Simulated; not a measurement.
**CdGeAsP: single points about a listed cell**

How near equilibrium is the listed cell of CdGeAsP at this level of theory?

Method: DFT r2SCAN, scalar-relativistic, plane waves, PAW.

## Step 1: The system as given

It takes space group I2_12_12_1 (No. 24, orthorhombic). The conventional cell has a = 5.896 Å, b = 5.946 Å, c = 11.243 Å, α = 90.00°, β = 90.00°, γ = 90.00°. Cd (site symmetry 2) has 2 P at 2.61 Å and 2 As at 2.65 Å as nearest neighbours. Around Ge (site symmetry 2) lie 2 P at 2.38 Å and 2 As at 2.47 Å. P (site symmetry 2) is surrounded by 2 Ge at 2.38 Å and 2 Cd at 2.61 Å. Around As (site symmetry 2) lie 2 Ge at 2.47 Å and 2 Cd at 2.65 Å.

As a file:

```xyz
8
Lattice="-2.9479 2.9729 5.6214 2.9479 -2.9729 5.6214 2.9479 2.9729 -5.6214" Properties=species:S:1:pos:R:3 pbc="T T T"
Cd    0.0000    4.4594    1.3458
Cd    0.0000    1.4865    4.2756
Ge    2.9479    1.4865    1.3477
Ge    2.9479   -1.4865    4.2737
P     1.4740   -0.1958    5.6214
P     1.4740    0.1958    0.0000
As    4.2634    0.0000    2.8107
As    1.6324    2.9729    2.8107
```

The structure comes from the Materials Project (structure only).

## Step 2: A first look at the start

File input.yaml:

```yaml
crystal:
  lattice:
    - [-2.947913, 2.972904, 5.621362]
    - [2.947913, -2.972904, 5.621362]
    - [2.947913, 2.972904, -5.621362]
  atoms:
    - { symbol: Cd, position: [0.8697, 0.1197, 0.75] }
    - { symbol: Cd, position: [0.6303, 0.3803, 0.25] }
    - { symbol: Ge, position: [0.36987, 0.61987, 0.75] }
    - { symbol: Ge, position: [0.13013, 0.88013, 0.25] }
    - { symbol: P, position: [0.467074, 0.75, 0.217074] }
    - { symbol: P, position: [0.032926, 0.25, 0.282926] }
    - { symbol: As, position: [0.25, 0.973127, 0.723127] }
    - { symbol: As, position: [0.75, 0.526873, 0.776873] }
basis:
  ecutwfc: 500
kpoints:
  mp_grid: { grid: [4, 4, 4] }
hamiltonian:
  xc: r2scan
scf:
  occupations: { method: gaussian, width: 0.1 }
output:
  forces: true
  stress: true
  eigenvalues: true
```

Started as:

```console
dft run input.yaml --threads 1 --pin off --max-ram 2560MiB --backend cpu --events-out ev --progress --plain --runs-dir out
```

Output, shortened:

```text
Warning: RAYON_NUM_THREADS=1 ignored (pool sized by the plan → 1); use --threads N
[...]
Pseudopotentials: kind: paw
Pseudopotential: Cd, paw, valence charge 20, recommended cutoff 500 eV (meta_gga), Cd.paw
Pseudopotential: Ge, paw, valence charge 14, recommended cutoff 500 eV (meta_gga), Ge.paw
Pseudopotential: P, paw, valence charge 5, recommended cutoff 500 eV (meta_gga), P.paw
Pseudopotential: As, paw, valence charge 15, recommended cutoff 500 eV (meta_gga), As.paw
Functional definition: r2SCAN
[...]
Crystal: 8 atoms, lattice volume = 197.059 Å³
Basis set: ecut = 500 eV, 4985 PW (Γ), exchange–correlation on 216×216×216 points (64 copies of the dense FFT grid, shifted against one another)
Bands: 65, of which v1, the nominal top of the filled ones, is band 54 counted from 1 (53 counted from 0)
Symmetry: 4 space group operations
Space group: I212121 (ITA 24), of the structure as read, at distance tolerance 5.8e-5 Å
k-points: 18 of 64 (time reversal used)
[...]
SCF iter   1: F=—  HF=-36390.817865 eV  |F-HF|=—  |Δ(HF+E_count)|=         —  Δρ=5.39e-3  dr2=4.34e-2  dr2_τ=3.49e-2  ethr=1.77e-3  ⟨swp⟩=6.8  Hψ=4343  notcnv=0  defer=1
[...]
SCF iter   8: F=-36390.841123 eV  HF=-36390.841123 eV  |F-HF|=1.12e-8  |Δ(HF+E_count)|=   3.56e-8  Δρ=3.73e-6  dr2=2.42e-8  dr2_τ=1.10e-9  ethr=9.26e-11  ⟨swp⟩=10.5  Hψ=4627  notcnv=0
[...]
SCF converged after 8 iterations
Free energy (F): -36390.841123 eV
[...]
E sigma→0 (E₀):  -36390.841117 eV
Entropy (-TS):   -0.000012 eV (-0.002 meV/atom)
Fermi energy:    7.856909 eV
[...]
--- Forces (eV/Å), atoms counted from 1 ---
  atom   1  Cd     0.00000000     0.00000000    -0.04107581
  atom   2  Cd     0.00000000     0.00000000     0.04107581
  atom   3  Ge     0.00000000     0.00000000     0.10508135
  atom   4  Ge     0.00000000     0.00000000    -0.10508135
  atom   5  P      0.00000000    -0.13714773     0.00000000
  atom   6  P     -0.00000000     0.13714773     0.00000000
  atom   7  As    -0.06348890     0.00000000     0.00000000
  atom   8  As     0.06348890     0.00000000     0.00000000
[...]
--- Stress (GPa, compression-positive) ---
       -2.134694       0.000000       0.000000
        0.000000      -2.086829       0.000000
        0.000000       0.000000      -2.206579
  P = ⅓ Tr σ = -2.1427 GPa (-21.427 kbar)
--- Band table (eV; the first three rows and the last of 18) ---
[...]
```

It took 51 s on 1 thread of Intel Xeon at 2.70GHz, shared host; peak memory 1.2 GiB.

From the probe: pressure -2.1 GPa, largest force 0.14 eV/Å, gap on this mesh 0.45 eV. By this gap the next run takes a mesh of 8×8×8 and a smearing of 0.02 eV.

## Step 3: Reference: the cell as listed

input.yaml, as its differences from that of step 2:

```diff
@@ -17,3 +17,3 @@
 kpoints:
-  mp_grid: { grid: [4, 4, 4] }
+  mp_grid: { grid: [8, 8, 8] }
 hamiltonian:
@@ -21,3 +21,3 @@
 scf:
-  occupations: { method: gaussian, width: 0.1 }
+  occupations: { method: gaussian, width: 0.02 }
 output:
@@ -26 +26,6 @@
   eigenvalues: true
+  populations: true
+  write_density: true
+  write_potential: true
+  elf: true
+  volumetric_format: npy
```

Started as:

```console
dft run input.yaml --threads 1 --pin off --max-ram 2560MiB --backend cpu --events-out ev --progress --plain --runs-dir out
```

Output, shortened:

```text
Warning: RAYON_NUM_THREADS=1 ignored (pool sized by the plan → 1); use --threads N
[...]
[... 6 set-up lines as earlier in the session ...]
[...]
Crystal: 8 atoms, lattice volume = 197.059 Å³
Basis set: ecut = 500 eV, 4985 PW (Γ), exchange–correlation on 216×216×216 points (64 copies of the dense FFT grid, shifted against one another)
Bands: 65, of which v1, the nominal top of the filled ones, is band 54 counted from 1 (53 counted from 0)
[... 1 set-up line as earlier in the session ...]
[...]
  atom   1  Cd     0.00000000     0.00000000    -0.04093127
  atom   2  Cd     0.00000000     0.00000000     0.04093127
  atom   3  Ge     0.00000000     0.00000000     0.10371005
  atom   4  Ge     0.00000000     0.00000000    -0.10371005
  atom   5  P      0.00000000    -0.12870127     0.00000000
  atom   6  P      0.00000000     0.12870127     0.00000000
  atom   7  As    -0.05706573     0.00000000     0.00000000
  atom   8  As     0.05706573     0.00000000     0.00000000
[...]
--- Stress (GPa, compression-positive) ---
       -2.102675       0.000000       0.000000
        0.000000      -2.056094       0.000000
        0.000000       0.000000      -2.163531
  P = ⅓ Tr σ = -2.1074 GPa (-21.074 kbar)
--- Band table (eV; the first three rows and the last of 95) ---
[...]
--- Löwdin populations: 8 sites ---
  site symbol       q [e]
     0     Cd     18.7646
     1     Cd     18.7646
     2     Ge     13.7122
     3     Ge     13.7122
     4      P      5.6000
     5      P      5.6000
     6     As     15.6302
     7     As     15.6302
  spilling = 0.005426 (of n_electrons = 108.000000)
```

Run time: 5.3 min. Hardware: 1 thread of Intel Xeon at 2.70GHz, shared host; peak memory 1.7 GiB.

By site:

```tsv
atom	Löwdin electrons
Cd1	18.76
Cd2	18.76
Ge3	13.71
Ge4	13.71
P5	5.60
P6	5.60
As7	15.63
As8	15.63
```

The Löwdin counts miss 0.59 of the 108 electrons, which the atomic orbitals do not span, so they are no charges.

Axes a, b and c in the maps are those of this run's conventional cell (a, b, c = 5.896, 5.946, 11.243 Å).

Density in a lattice plane of the grid's cell (edges 5.90 and 11.24 Å, at 0.250 of the third edge), which holds Cd and Ge.

Ten even steps from '0' (0.02 e/Å³) to '9' (29.67 e/Å³):
```
000000000000
910000000001
500000000000
000000000000
000000000000
000000000000
000001510000
000002620000
000000000000
000000000000
000000000000
620000000002
510000000001
000000000000
000000000000
000000000000
000000500000
000001910000
000000000000
000000000000
```
Columns run along the first of these edges and rows up along the second, over one cell in 12 and 20 even steps from the bottom left corner. Atoms in the plane (fractional): Cd at (0.50, 0.62), Cd at (0.00, 0.38), Ge at (0.50, 0.12), Ge at (0.00, 0.88).

ELF in the same plane.

Values, 12 rows by 6 columns:
```
0.06 0.48 0.21 0.03 0.21 0.48
0.15 0.41 0.06 0.02 0.06 0.41
0.27 0.42 0.39 0.14 0.39 0.42
0.03 0.27 0.17 0.56 0.17 0.27
0.02 0.07 0.20 0.66 0.20 0.07
0.15 0.21 0.21 0.15 0.21 0.21
0.66 0.20 0.07 0.02 0.07 0.20
0.56 0.17 0.27 0.03 0.27 0.17
0.14 0.39 0.42 0.27 0.42 0.39
0.02 0.06 0.41 0.15 0.41 0.06
0.03 0.21 0.48 0.06 0.48 0.21
0.30 0.54 0.54 0.30 0.54 0.54
```
Columns run along the first of these edges and rows up along the second, over one cell in 6 and 12 even steps from the bottom left corner. Atoms in the plane (fractional): Cd at (0.50, 0.62), Cd at (0.00, 0.38), Ge at (0.50, 0.12), Ge at (0.00, 0.88).

Both are smooth fields of the valence electrons: close to the nuclei they are not physical.

The highest ELF values outside the cores: 0.93 on the P–Cd line, 0.9 Å from P; 0.93 in the shell around P, 0.7 Å from P; 0.88 on the P–Ge line, 1.0 Å from P.

## Step 4: Results

```
step         case  energy (meV/atom)  pressure (GPa)  largest force (eV/Å)  gap on the mesh (eV)
      listed cell                  0            -2.1                  0.13                  0.45
```

Energies are counted from the listed cell, with the smearing taken to zero. 

What this shows: At the listed geometry the pressure is -2.1 GPa and the largest force 0.13 eV/Å: not this functional's equilibrium.

The gaps are Kohn-Sham values of a semilocal functional, not quasiparticle or optical gaps. Such gaps usually fall short of the measured ones.
